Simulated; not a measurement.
# C2N3: what a guessed cell relaxes into, part 3 of 4

Where does this trial cell of C2N3 go when cell and atoms are let free?

DFT PBE, scalar-relativistic, plane waves, PAW.

### Step 6. Final relaxation

The end of the coarse run is made exact in the group found at a tolerance of 0.06 Å and reduced to its primitive cell.

The input, input.yaml:

```yaml
crystal:
  lattice:
    - [2.3448092014, 0.0, 0.0]
    - [-1.1724046007, 2.0306643354, 0.0]
    - [0.0, 0.0, 8.6732770438]
  atoms:
    - { symbol: C, position: [0.6666666667, 0.3333333333, 0.7451926609] }
    - { symbol: C, position: [0.3333333333, 0.6666666667, 0.2548073391] }
    - { symbol: "N", position: [0.0, 0.0, 0.0], spin: -0.17 }
    - { symbol: "N", position: [0.6666666667, 0.3333333333, 0.2892731288] }
    - { symbol: "N", position: [0.3333333333, 0.6666666667, 0.7107268712] }
basis:
  ecutwfc: 420
kpoints:
  mp_grid: { grid: [18, 18, 6] }
hamiltonian:
  xc: pbe
scf:
  occupations: { method: gaussian, width: 0.1 }
output:
  forces: true
  stress: true
  eigenvalues: true
  populations: true
  write_density: true
  write_potential: true
  elf: true
  volumetric_format: npy
magnetization:
  spin_polarized: true
relax:
  adjacent_minimum: "off"
  f_tol: 0.01
  max_steps: 80
  cell: { stress_tol: 0.05 }
```

Command:

```sh
$ dft run input.yaml --threads 1 --pin off --max-ram 2560MiB --backend cpu --events-out ev --progress --plain --runs-dir out
```

Log:

```text
Warning: RAYON_NUM_THREADS=1 ignored (pool sized by the plan → 1); use --threads N
Engine: dft, x86_64-unknown-linux-gnu
Pseudopotentials: kind: paw
Pseudopotential: C, paw, valence charge 4, recommended cutoff 420 eV (normal), C.paw
Pseudopotential: N, paw, valence charge 5, recommended cutoff 420 eV (normal), N.paw
Functional definition: PBE
  parameter kappa = 0.804
  parameter beta = 0.06672455060314922
  exchange = pbe_x(kappa = kappa, mu = beta*pi^2/3)
  correlation = pbe_c(beta = beta)
Crystal: 5 atoms, lattice volume = 41.298 Å³
Basis set: ecut = 420 eV, 785 PW (Γ), exchange–correlation on 32×32×120 points (8 copies of the dense FFT grid, shifted against one another)
Bands: 17, of which v1, the nominal top of the filled ones, is band 12 counted from 1 (11 counted from 0)
Symmetry: 12 space group operations
Space group: P-3m1 (ITA 164), of the structure as read, at distance tolerance 3.5e-5 Å
Magnetic group: BNS 164.85 (UNI 1315), of the structure as read, at distance tolerance 3.5e-5 Å
k-points: 202 of 1944
Non-local potential: C, projectors of the file, l = 0: 2, l = 1: 2, l = 2: 1
Non-local potential: N, projectors of the file, l = 0: 2, l = 1: 2, l = 2: 1
PAW form: soft (Blöchl's): semilocal exchange-correlation on the pseudo side does not see the compensation charge
PAW one-centre angular grid: C, 110 points (default); XC on 64 Gauss nodes
PAW one-centre angular grid: N, 110 points (default); XC on 64 Gauss nodes
Starting moments: Σ|m| = 0.17 μB on 1 of 5 sites
Initial wavefunctions: pseudopotential atomic-orbital guess
Functional: x = pbe(κ = 0.804, μ = 0.2195149727645171), c = pbe(β = 0.06672455060314922)
SCF iter   1: F=—  HF=-1647.609734 eV  |F-HF|=—  |Δ(HF+E_count)|=         —  Δρ=5.79e-2 (↑5.79e-2 ↓5.60e-2)  dr2=5.02e0  dr2_m=4.60e-3  M=-0.059 μB ∫|m|=0.083 μB  β_m=0.30  ethr=3.10e-3  ⟨swp⟩=5.9  Hψ=33731  notcnv=0
preconditioner: auto → none  [metal: Δε(μ)=0.005 eV  Ē_g=15.938 eV  σ=0.100 eV  W_gap=0.03  n_scr=6 (ndim 8)  ℏωp=27.7 eV  f_vac=0.078  D(μ)=1.18/eV (n_scr^D=6)  sad-step TF]
SCF iter   2: F=—  HF=-1647.037650 eV  |F-HF|=—  |Δ(HF+E_count)|=   5.72e-1  Δρ=3.89e-2 (↑3.89e-2 ↓3.81e-2)  dr2=2.16e0  dr2_m=3.09e-3  M=-0.040 μB ∫|m|=0.085 μB  β_m=0.30  ethr=3.10e-3  ⟨swp⟩=3.0  Hψ=15223  notcnv=0  defer=412
SCF iter   3: F=—  HF=-1646.561624 eV  |F-HF|=—  |Δ(HF+E_count)|=   4.76e-1  Δρ=1.46e-2 (↑1.46e-2 ↓1.32e-2)  dr2=5.36e-1  dr2_m=2.10e-3  M=-0.032 μB ∫|m|=0.074 μB  β_m=0.30  ethr=3.10e-3  ⟨swp⟩=2.8  Hψ=14291  notcnv=0  defer=421
SCF iter   4: F=—  HF=-1646.550652 eV  |F-HF|=—  |Δ(HF+E_count)|=   1.10e-2  Δρ=1.46e-2 (↑1.34e-2 ↓1.46e-2)  dr2=6.88e-1  dr2_m=5.47e-4  M=-0.048 μB ∫|m|=0.084 μB  β_m=0.30  ethr=2.33e-3  ⟨swp⟩=2.3  Hψ=10725  notcnv=0  defer=429
SCF iter   5: F=—  HF=-1646.503310 eV  |F-HF|=—  |Δ(HF+E_count)|=   4.73e-2  Δρ=4.37e-3 (↑4.37e-3 ↓4.34e-3)  dr2=2.48e-2  dr2_m=9.77e-4  M=-0.028 μB ∫|m|=0.066 μB  β_m=0.30  ethr=2.33e-3  ⟨swp⟩=2.0  Hψ=10089  notcnv=0  defer=412
SCF iter   6: F=—  HF=-1646.506380 eV  |F-HF|=—  |Δ(HF+E_count)|=   3.07e-3  Δρ=2.19e-3 (↑2.19e-3 ↓1.71e-3)  dr2=2.73e-3  dr2_m=7.13e-4  M=-0.024 μB ∫|m|=0.058 μB  β_m=0.30  ethr=1.08e-4  ⟨swp⟩=2.9  Hψ=12695  notcnv=0  defer=436
SCF iter   7: F=—  HF=-1646.507189 eV  |F-HF|=—  |Δ(HF+E_count)|=   8.09e-4  Δρ=1.66e-3 (↑1.04e-3 ↓1.66e-3)  dr2=1.45e-3  dr2_m=5.18e-4  M=-0.021 μB ∫|m|=0.053 μB  β_m=0.30  ethr=1.19e-5  ⟨swp⟩=2.6  Hψ=9966  notcnv=0  defer=436
SCF iter   8: F=—  HF=-1646.507432 eV  |F-HF|=—  |Δ(HF+E_count)|=   2.43e-4  Δρ=1.07e-3 (↑1.07e-3 ↓9.99e-4)  dr2=2.51e-5  dr2_m=3.98e-4  M=-0.018 μB ∫|m|=0.047 μB  β_m=0.30  ethr=6.30e-6  ⟨swp⟩=1.0  Hψ=6428  notcnv=0  defer=436
SCF iter   9: F=—  HF=-1646.507558 eV  |F-HF|=—  |Δ(HF+E_count)|=   1.27e-4  Δρ=9.60e-4 (↑9.60e-4 ↓8.40e-4)  dr2=2.49e-5  dr2_m=3.06e-4  M=-0.015 μB ∫|m|=0.042 μB  β_m=0.30  ethr=1.09e-7  ⟨swp⟩=2.3  Hψ=10606  notcnv=0  defer=448
SCF iter  10: F=—  HF=-1646.507647 eV  |F-HF|=—  |Δ(HF+E_count)|=   8.88e-5  Δρ=7.89e-4 (↑7.89e-4 ↓7.84e-4)  dr2=4.06e-7  dr2_m=2.34e-4  M=-0.013 μB ∫|m|=0.038 μB  β_m=0.30  ethr=1.08e-7  ⟨swp⟩=1.5  Hψ=7863  notcnv=0  defer=449
SCF iter  11: F=—  HF=-1646.507716 eV  |F-HF|=—  |Δ(HF+E_count)|=   6.89e-5  Δρ=6.99e-4 (↑6.83e-4 ↓6.99e-4)  dr2=4.04e-7  dr2_m=1.81e-4  M=-0.011 μB ∫|m|=0.034 μB  β_m=0.30  ethr=1.77e-9  ⟨swp⟩=3.1  Hψ=12185  notcnv=0  defer=449
Mixer restart at iter 11: flushing history
spin-set hold released at iteration 11 (site moments contracting): the magnetisation degrees of freedom join the quasi-Newton model from the next iteration; the mixer history was flushed
SCF iter  12: F=—  HF=-1646.507769 eV  |F-HF|=—  |Δ(HF+E_count)|=   5.30e-5  Δρ=6.30e-4 (↑6.30e-4 ↓5.89e-4)  dr2=2.63e-6  dr2_m=1.41e-4  M=-0.010 μB ∫|m|=0.031 μB  β_m=0.44  ethr=1.76e-9  ⟨swp⟩=2.7  Hψ=11263  notcnv=0  defer=449
SCF iter  13: F=—  HF=-1646.508048 eV  |F-HF|=—  |Δ(HF+E_count)|=   2.79e-4  Δρ=9.24e-4 (↑2.63e-4 ↓9.24e-4)  dr2=1.79e-3  dr2_m=4.68e-5  M=-0.006 μB ∫|m|=0.020 μB  β_m=0.11  ethr=1.76e-9  ⟨swp⟩=3.8  Hψ=16687  notcnv=0  defer=449  recentre
SCF iter  14: F=—  HF=-1646.507860 eV  |F-HF|=—  |Δ(HF+E_count)|=   1.88e-4  Δρ=4.40e-4 (↑4.40e-4 ↓4.39e-4)  dr2=1.30e-8  dr2_m=7.31e-5  M=-0.007 μB ∫|m|=0.023 μB  β_m=0.47  ethr=1.76e-9  ⟨swp⟩=3.9  Hψ=16761  notcnv=0  defer=449
SCF iter  15: F=—  HF=-1646.507963 eV  |F-HF|=—  |Δ(HF+E_count)|=   1.03e-4  Δρ=9.47e-5 (↑9.47e-5 ↓9.43e-5)  dr2=6.18e-8  dr2_m=3.37e-6  M=-0.000 μB ∫|m|=0.005 μB  β_m=0.75  ethr=5.65e-11  ⟨swp⟩=4.6  Hψ=19876  notcnv=0  defer=449
SCF iter  16: F=—  HF=-1646.507970 eV  |F-HF|=—  |Δ(HF+E_count)|=   6.77e-6  Δρ=2.92e-5 (↑2.92e-5 ↓2.62e-5)  dr2=4.84e-7  dr2_m=2.12e-7  M=-0.000 μB ∫|m|=0.001 μB  β_m=0.72  ethr=5.65e-11  ⟨swp⟩=14.3  Hψ=55947  notcnv=0
SCF iter  17: F=—  HF=-1646.507970 eV  |F-HF|=—  |Δ(HF+E_count)|=   4.17e-7  Δρ=2.11e-5 (↑2.11e-5 ↓1.80e-5)  dr2=5.96e-7  dr2_m=3.87e-8  M=-0.000 μB ∫|m|=0.000 μB  β_m=0.56  ethr=5.65e-11  ⟨swp⟩=3.2  Hψ=15654  notcnv=0
SCF iter  18: F=—  HF=-1646.507970 eV  |F-HF|=—  |Δ(HF+E_count)|=   1.12e-7  Δρ=6.34e-6 (↑6.34e-6 ↓5.47e-6)  dr2=1.64e-9  dr2_m=1.29e-8  M=-0.000 μB ∫|m|=0.000 μB  β_m=0.78  ethr=5.65e-11  ⟨swp⟩=5.8  Hψ=41861  notcnv=0
SCF iter  19: F=—  HF=-1646.507970 eV  |F-HF|=—  |Δ(HF+E_count)|=   1.94e-8  Δρ=1.05e-6 (↑1.05e-6 ↓8.21e-7)  dr2=2.16e-10  dr2_m=3.04e-10  M=-0.000 μB ∫|m|=0.000 μB  β_m=0.80  ethr=7.11e-12  ⟨swp⟩=7.2  Hψ=34013  notcnv=0
SCF iter  20: F=-1646.507970 eV  HF=-1646.507970 eV  |F-HF|=1.36e-12  |Δ(HF+E_count)|=  3.50e-10  Δρ=2.53e-7 (↑2.14e-7 ↓2.53e-7)  dr2=1.88e-11  dr2_m=1.72e-11  M=0.000 μB ∫|m|=0.000 μB  ethr=1.00e-12  ⟨swp⟩=6.1  Hψ=30161  notcnv=0
WARN: the starting moments were not kept: the SCF closed with an absolute magnetisation of 7.4e-6 μB, where they sum to 0.17 μB in size (1 site). That is at most 0.1 of that sum. Measured as dr2_m measures the in/out step, that magnetisation stands 1.6e-11 eV from none, at or under the dr2_threshold of 1.0e-7 eV: it is no larger than a step whose dr2_m would equal this threshold. The system may hold no moment; this SCF shows only that its start led to no more than that. To try another start: raise the starting moments (crystal.atoms[].spin, magnetization.per_species, magnetization.initial_magnetization, or on a non-collinear deck that types none of these the spinor_matrix: blocks that start its atoms; where the total moment is fixed, keep their sum and leave initial_magnetization as it is; typed ones take the place of any that the run laid by itself, positive ones on a crystal's lanthanoids without a Hubbard term where scf.initial_density.shell_occupations: [] is typed) or, if the notice of its spin-set hold's release reads "site moments contracting" or "site moments show no strong build", lengthen the hold (scf.mixing.spin_hold: { on: { confirm: 4 } }). Each may lead to a state that holds a moment. A second SCF, from the converged charge density, with the starting moments and any scf.initial_density.shell_occupations laid on it anew, would have followed, and was not run: the deck does not ask for one (magnetization.retry_lost_moments is false, the default). To let it run, set magnetization.retry_lost_moments: true and run the deck again, where that key's refused combinations let it; where memory then withholds it, that run's warning says so.
SCF 1 converged in 20 iterations: F = -1646.507970 eV  dr2 = 1.88e-11
relax step   1: F+E_penalty+E_count = -1646.50797011 eV  Δ(F+E_penalty+E_count) = +0.000e0 eV  max|allowed force component| = 7.290e-2 eV/Å  Δτ_max = 0.0000 Å  P = -0.240 GPa  Ω = 41.298 Å³  (20 SCF iters, accepted)
[... from here on, the SCF cycles and remarks between the steps are left out ...]
relax step   2: F+E_penalty+E_count = -1646.50972111 eV  Δ(F+E_penalty+E_count) = -1.751e-3 eV  max|allowed force component| = 1.309e-1 eV/Å  Δτ_max = 0.0384 Å  P = +0.234 GPa  Ω = 41.281 Å³  energy of the carried Pulay correction = +8.805e-5 eV  (10 SCF iters, dr2 threshold 5.00e-7 eV, accepted)
relax step   3: F+E_penalty+E_count = -1646.51039674 eV  Δ(F+E_penalty+E_count) = -6.756e-4 eV  max|allowed force component| = 7.408e-2 eV/Å  Δτ_max = 0.0085 Å  P = +0.204 GPa  Ω = 41.289 Å³  energy of the carried Pulay correction = +4.564e-5 eV  (7 SCF iters, dr2 threshold 5.00e-7 eV, accepted)
relax step   4: F+E_penalty+E_count = -1646.51070578 eV  Δ(F+E_penalty+E_count) = -3.090e-4 eV  max|allowed force component| = 4.271e-2 eV/Å  Δτ_max = 0.0038 Å  P = +0.251 GPa  Ω = 41.300 Å³  energy of the carried Pulay correction = -9.366e-6 eV  (7 SCF iters, dr2 threshold 3.43e-7 eV, accepted)
relax step   5: F+E_penalty+E_count = -1646.51113590 eV  Δ(F+E_penalty+E_count) = -4.301e-4 eV  max|allowed force component| = 1.605e-3 eV/Å  Δτ_max = 0.0072 Å  P = +0.113 GPa  Ω = 41.265 Å³  energy of the carried Pulay correction = +1.686e-4 eV  (7 SCF iters, dr2 threshold 3.85e-7 eV, accepted)
relax step   6: F+E_penalty+E_count = -1646.51106223 eV  Δ(F+E_penalty+E_count) = +7.367e-5 eV  max|allowed force component| = 3.677e-4 eV/Å  Δτ_max = 0.0004 Å  P = +0.021 GPa  Ω = 41.281 Å³  energy of the carried Pulay correction = +8.865e-5 eV  (6 SCF iters, dr2 threshold 6.42e-8 eV, accepted)
relax step   7: F+E_penalty+E_count = -1646.51099739 eV  Δ(F+E_penalty+E_count) = +6.484e-5 eV  max|allowed force component| = 3.873e-4 eV/Å  Δτ_max = 0.0000 Å  P = +0.013 GPa  Ω = 41.281 Å³  stress off target by 2.35e-1 GPa  SCF on the basis re-selected at this cell (its energy is not comparable with the rows above)  (5 SCF iters)
relax step   8: F+E_penalty+E_count = -1646.50974271 eV  Δ(F+E_penalty+E_count) = +1.255e-3 eV  max|allowed force component| = 5.868e-4 eV/Å  Δτ_max = 0.0124 Å  P = +0.016 GPa  Ω = 41.502 Å³  energy of the carried Pulay correction = -1.494e-3 eV  (10 SCF iters, dr2 threshold 1.38e-7 eV, accepted)
relax step   9: F+E_penalty+E_count = -1646.50857979 eV  Δ(F+E_penalty+E_count) = +1.163e-3 eV  max|allowed force component| = 2.322e-4 eV/Å  Δτ_max = 0.0104 Å  P = +0.000 GPa  Ω = 41.679 Å³  energy of the carried Pulay correction = -2.714e-3 eV  (10 SCF iters, accepted)
relax step  10: F+E_penalty+E_count = -1646.51149789 eV  Δ(F+E_penalty+E_count) = -2.918e-3 eV  max|allowed force component| = 7.635e-4 eV/Å  Δτ_max = 0.0000 Å  P = +0.029 GPa  Ω = 41.679 Å³  stress off target by 1.29e-1 GPa  SCF on the basis re-selected at this cell (its energy is not comparable with the rows above)  (7 SCF iters)
relax step  11: F+E_penalty+E_count = -1646.51008895 eV  Δ(F+E_penalty+E_count) = +1.409e-3 eV  max|allowed force component| = 9.209e-4 eV/Å  Δτ_max = 0.0126 Å  P = -0.037 GPa  Ω = 41.907 Å³  energy of the carried Pulay correction = -1.487e-3 eV  (10 SCF iters, dr2 threshold 4.13e-8 eV, accepted)
relax step  12: F+E_penalty+E_count = -1646.51164642 eV  Δ(F+E_penalty+E_count) = -1.557e-3 eV  max|allowed force component| = 1.308e-3 eV/Å  Δτ_max = 0.0000 Å  P = +0.016 GPa  Ω = 41.907 Å³  stress off target by 6.95e-2 GPa  SCF on the basis re-selected at this cell (its energy is not comparable with the rows above)  (7 SCF iters)
relax step  13: F+E_penalty+E_count = -1646.51086543 eV  Δ(F+E_penalty+E_count) = +7.810e-4 eV  max|allowed force component| = 3.727e-3 eV/Å  Δτ_max = 0.0081 Å  P = +0.028 GPa  Ω = 42.032 Å³  energy of the carried Pulay correction = -8.207e-4 eV  (10 SCF iters, accepted)
relax step  14: F+E_penalty+E_count = -1646.51057536 eV  Δ(F+E_penalty+E_count) = +2.901e-4 eV  max|allowed force component| = 1.715e-3 eV/Å  Δτ_max = 0.0011 Å  P = -0.008 GPa  Ω = 42.077 Å³  energy of the carried Pulay correction = -1.113e-3 eV  (9 SCF iters, accepted)
relax step  15: F+E_penalty+E_count = -1646.51176170 eV  Δ(F+E_penalty+E_count) = -1.186e-3 eV  max|allowed force component| = 2.175e-3 eV/Å  Δτ_max = 0.0000 Å  P = +0.013 GPa  Ω = 42.077 Å³  stress off target by 2.54e-2 GPa  SCF on the basis re-selected at this cell (its energy is not comparable with the rows above)  (6 SCF iters)
basis re-selected at this cell: Δ(F+E_penalty+E_count) = -1.186e-3 eV, ΔP = +0.021 GPa vs the last step (what re-selecting the basis moved, of the pressure what is left beyond the Pulay correction that the steps carried, after the strain that the cell walked since its last selection, with what the two solves' SCF thresholds leave and, on support functions, any second-order correction that the steps lacked; it is no measure of the basis error at this ecutwfc). This SCF's stress stands 2.54e-2 GPa from its target on what of the cell is left free (relax.cell.stress_tol is 5.00e-2 GPa) and its largest allowed force component is 2.18e-3 eV/Å (relax.f_tol is 1.00e-2 eV/Å): within both
SCF converged after 6 iterations
Magnetization: 0.0000 μB (11.5000 up, 11.5000 down)
Absolute magnetization: 0.0000 μB (∫|ρ↑−ρ↓|, with the PAW one-centre terms)
Spin contamination: 0.0000 ħ² per cell (⟨S²⟩ above its minimum at these occupations)
Per-site moments (μB) at R_I (Å): [(-2.533312395118131e-7, 0.5726967948671797), (-2.5333123949290356e-7, 0.5726967948671798), (2.075283625278778e-6, 0.9669219198228134), (-8.628030135361492e-8, 0.5726967948671798), (-8.628030137085511e-8, 0.5726967948671797)]
Free energy (F): -1646.511762 eV
Harris-Foulkes:  -1646.511762 eV  (|F-HF|=6.82e-12)
Internal energy: -1646.508533 eV  (E = F + TS)
E sigma→0 (E₀):  -1646.510147 eV
Entropy (-TS):   -0.003229 eV (-0.646 meV/atom)
Fermi energy:    8.439153 eV
--- Per-component energies (eV) ---
  E_band       = -62.049336
  E_kinetic    = 567.617428
  E_local      = -1262.136592  (includes V_loc(G=0)·N_el)
  E_nonlocal   = 192.457600
  E_hartree    = 425.587051
  E_xc         = -271.119501
  E_vxc        = -341.379364  (∫ρ·V_xc dr)
  E_paw        = -579.531943  (= ΣΔE_a)
  E_vpaw       = -69.782825  (= ΣTr[D̂ρ^β])
  E_aug_tail   = 0.000322  (compensation charges beyond the density's cutoff)
  E_ewald      = -719.382899
  E_smearing   = -0.003229  (= −TS)
  E_closure    = 0.000000  (closes the sum)
  Σ components = -1646.511762   (vs F -1646.511762, Δ=0.00e0)
--- Forces (eV/Å), atoms counted from 1 ---
  atom   1  C      0.00000000    -0.00000000    -0.00045275
  atom   2  C      0.00000000     0.00000000     0.00045275
  atom   3  N     -0.00000000     0.00000000     0.00000000
  atom   4  N     -0.00000000     0.00000000    -0.00217515
  atom   5  N     -0.00000000     0.00000000     0.00217515
  max |Σ_I F_I| component: 7.40e-17 eV/Å
--- Stress (GPa, compression-positive) ---
        0.006601       0.000000       0.000000
        0.000000       0.006601      -0.000000
        0.000000      -0.000000       0.025407
  P = ⅓ Tr σ = 0.0129 GPa (0.129 kbar)
--- Band table (eV; the first three rows and the last of 404) ---
  k-point 0 ↑: bands = ["-17.4566", "-17.4322", "-7.3539", "-2.8259", "-2.0081", "1.3195", "1.3195", "1.3206", "1.3206", "5.7357", "10.2578", "11.6382", "11.6382", "13.6593", "13.6593", "13.7036", "13.7036"]
  k-point 1 ↑: bands = ["-17.4551", "-17.4338", "-7.3520", "-2.8758", "-1.9476", "1.3194", "1.3194", "1.3202", "1.3202", "5.6697", "10.4554", "11.6379", "11.6379", "13.4468", "13.6579", "13.6579", "13.7041"]
  k-point 2 ↑: bands = ["-17.4507", "-17.4382", "-7.3483", "-2.9598", "-1.8426", "1.3193", "1.3193", "1.3206", "1.3206", "5.5449", "10.9493", "11.6381", "11.6381", "12.7839", "13.6566", "13.6566", "13.7064"]
  k-point 201 ↓: bands = ["-11.5491", "-11.5491", "-7.9495", "-7.9495", "-6.4851", "-6.4540", "-2.3641", "3.5716", "3.5716", "5.0532", "5.0532", "7.4451", "7.4451", "8.0968", "17.4865", "17.6291", "19.2796"]
--- Relaxed structure (11 steps of the walk, 11 accepted, 4 SCFs on fresh bases) ---
  F+E_penalty+E_count = -1646.51176170 eV   max|allowed force component| = 2.175e-3 eV/Å   (the final SCF, on the basis selected at the relaxed cell)
  cell:  # Å, volume = 42.0769 Å³
    - [2.344053138964396, 0.0, 0.0]
    - [-1.172026569482198, 2.030009566163822, -5.280103690739741e-33]
    - [0.0, -2.2552128055327204e-32, 8.842567294104407]
  atoms:
    - { symbol: C, position: [0.6666666666666666, 0.33333333333333326, 0.7546176933823213] }
    - { symbol: C, position: [0.33333333333333326, 0.6666666666666665, 0.24538230661767835] }
    - { symbol: N, position: [6.490783787256673e-33, 1.122933521990925e-32, 0.0] }
    - { symbol: N, position: [0.6666666666666666, 0.33333333333333326, 0.28042241765168263] }
    - { symbol: N, position: [0.33333333333333326, 0.6666666666666665, 0.7195775823483171] }
--- Löwdin populations: 5 sites ---
  site symbol       q [e]    m [muB]
     0      C      3.7390    -0.0000
     1      C      3.7390    -0.0000
     2      N      5.2705     0.0000
     3      N      5.0233    -0.0000
     4      N      5.0233    -0.0000
  spilling = 0.008909 (of n_electrons = 23.000000)
```

Wall time 12 min (1 thread of Intel Xeon at 2.50GHz (Skylake/Cascade Lake), shared host); peak memory 0.53 GiB.

Step by step:

```csv
step,E - E(step 1) (eV/cell),largest force component (eV/Å),pressure (GPa),volume (Å³)
1,0.0000,0.0729,-0.24,41.30
2,-0.0018,0.1309,0.23,41.28
3,-0.0024,0.0741,0.20,41.29
4,-0.0027,0.0427,0.25,41.30
5,-0.0032,0.0016,0.11,41.27
6,-0.0031,0.0004,0.02,41.28
7,-0.0030,0.0004,0.01,41.28
8,-0.0018,0.0006,0.02,41.50
9,-0.0006,0.0002,0.00,41.68
10,-0.0035,0.0008,0.03,41.68
11,-0.0021,0.0009,-0.04,41.91
12,-0.0037,0.0013,0.02,41.91
13,-0.0029,0.0037,0.03,42.03
14,-0.0026,0.0017,-0.01,42.08
15,-0.0038,0.0022,0.01,42.08
```

Step 1 is the start. Steps 7, 10, 12, 15 each repeat the geometry before them on a plane-wave basis chosen anew, so the energy can jump there without any move. The walk judges its steps with a correction for the finite basis (Pulay term) that this column leaves out, so accepted steps can climb here and lower ones be refused.

|  | before | after | change |
| --- | --- | --- | --- |
| a (Å) | 2.345 | 2.344 | 0.0 % |
| b (Å) | 2.345 | 2.344 | 0.0 % |
| c (Å) | 8.673 | 8.843 | +2.0 % |
| volume (Å³/atom) | 8.26 | 8.42 | +1.9 % |
| shortest distance (Å) | 1.386 | 1.388 | +0.1 % |
| space group (0.01 Å) | P-3m1 | P-3m1 | same |

The run keeps the 12 symmetry operations of the start, so it could not have lowered the symmetry.

By site:

```
atom  Löwdin electrons
  C1              3.74
  C2              3.74
  N3              5.27
  N4              5.02
  N5              5.02
```

The Löwdin counts miss 0.20 of the 23 electrons, which the atomic orbitals do not span, so they are no charges.

Density in a lattice plane of the grid's cell (edges 2.34 and 8.84 Å, at 0.333 of the third edge), which holds C and N.

Ten even steps from '0' (0.01 e/Å³) to '9' (3.92 e/Å³):
```
111000
000000
000010
101343
222444
222232
010000
000000
000000
000000
000000
000000
000242
212797
222686
111121
000000
000000
111000
121000
```
Columns run along the first of these edges and rows up along the second, over one cell in 6 and 20 even steps from the bottom left corner. Atoms in the plane (fractional): C at (0.67, 0.75), N at (0.67, 0.28).

ELF in the same plane.

Ten even steps from ' ' (0.00) to '@' (0.89):
```
**%%**::..::
::--::......
..  ..**%%**
++--++%%##%%
%%**%%++  ++
##**##**==**
++**++======
::--::..  ..
            
            
      ::--::
::  ::##@@##
++..++@@@@@@
##--####::##
%%==%%##--##
++++++**##**
..::....  ..
::--::      
**%%**::..::
##%%##--..--
```
Columns run along the first of these edges and rows up along the second, over one cell in 6 and 20 even steps from the bottom left corner. Atoms in the plane (fractional): C at (0.67, 0.75), N at (0.67, 0.28).

Both are smooth fields of the valence electrons: close to the nuclei they are not physical.

Outside the cores ELF peaks at 0.92 on the N–C line, 0.7 Å from N; 0.91 beside N, off the lines to its neighbours, 0.9 Å from N; 0.90 in the shell around N, 0.6 Å from N.

(Continued in part 4 of 4.)
